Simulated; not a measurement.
Write the native input for the program that does the following.

| Item | Value |
| --- | --- |
| Task | relaxation of cell and atoms |
| Functional | r2SCAN |
| Dispersion | rVV10 |
| Potentials or basis | built-in PAW |
| Cutoff | 500 eV (not typed: the program's choice for these potentials) |
| k mesh | 11 × 11 × 6 |
| Occupations | fermi-dirac, width 0.05 eV |
| Spin | no spin polarisation |

MoRu:

```
Ru Mo
1.0
     2.77741    0.00000    0.00000
    -1.38871    2.40531    0.00000
     0.00000    0.00000    4.46371
Ru Mo
1 1
Direct
  0.33333 0.66667 0.50000
  0.66667 0.33333 0.00000
```

The cell comes from a database or a generator and needn't be the stable form of this composition.

One way to write it, as run:

input.yaml

```yaml
crystal:
  lattice:
    - [2.777414796, 0.0, 0.0]
    - [-1.388707398, 2.4053117702, 0.0]
    - [0.0, 0.0, 4.463707]
  atoms:
    - { symbol: Ru, position: [0.3333333333, 0.6666666667, 0.5] }
    - { symbol: Mo, position: [0.6666666667, 0.3333333333, 0.0] }
hamiltonian:
  xc: r2scan
  pseudopotentials: { kind: paw }
  dispersion: rvv10
kpoints:
  mp_grid: { grid: [11, 11, 6] }
scf:
  occupations: { method: fermi_dirac, width: 0.05 }
output:
  forces: true
  stress: true
  eigenvalues: true
relax:
  f_tol: 0.01
  max_steps: 40
  cell: { stress_tol: 0.05 }
```

Potentials or basis: built-in PAW.

The run is started by

```console
$ dft run input.yaml --threads 2 --pin off --max-ram 5632MiB --backend cpu --events-out ev --progress --plain --runs-dir out
```

Results of the run:

| Quantity | Value |
| --- | --- |
| Relaxed volume | 14.43 Å³/atom |
| Relaxed cell | a = 2.752 Å, b = 2.752 Å, c = 4.400 Å, α = 90.00°, β = 90.00°, γ = 120.00° |
| Space group after relaxing (to 0.05 Å) | P-6m2 (No. 187) |
| Energy gained by relaxing | 14.6 meV/atom |
| Ionic steps | 5 |
| Pressure after relaxing | 0.0 GPa |
| Band gap on the k mesh | none (metal or under the smearing width) |


Wall time 31 s on 2 threads of Arm Neoverse V2 (shared host), peak memory 0.48 GiB.
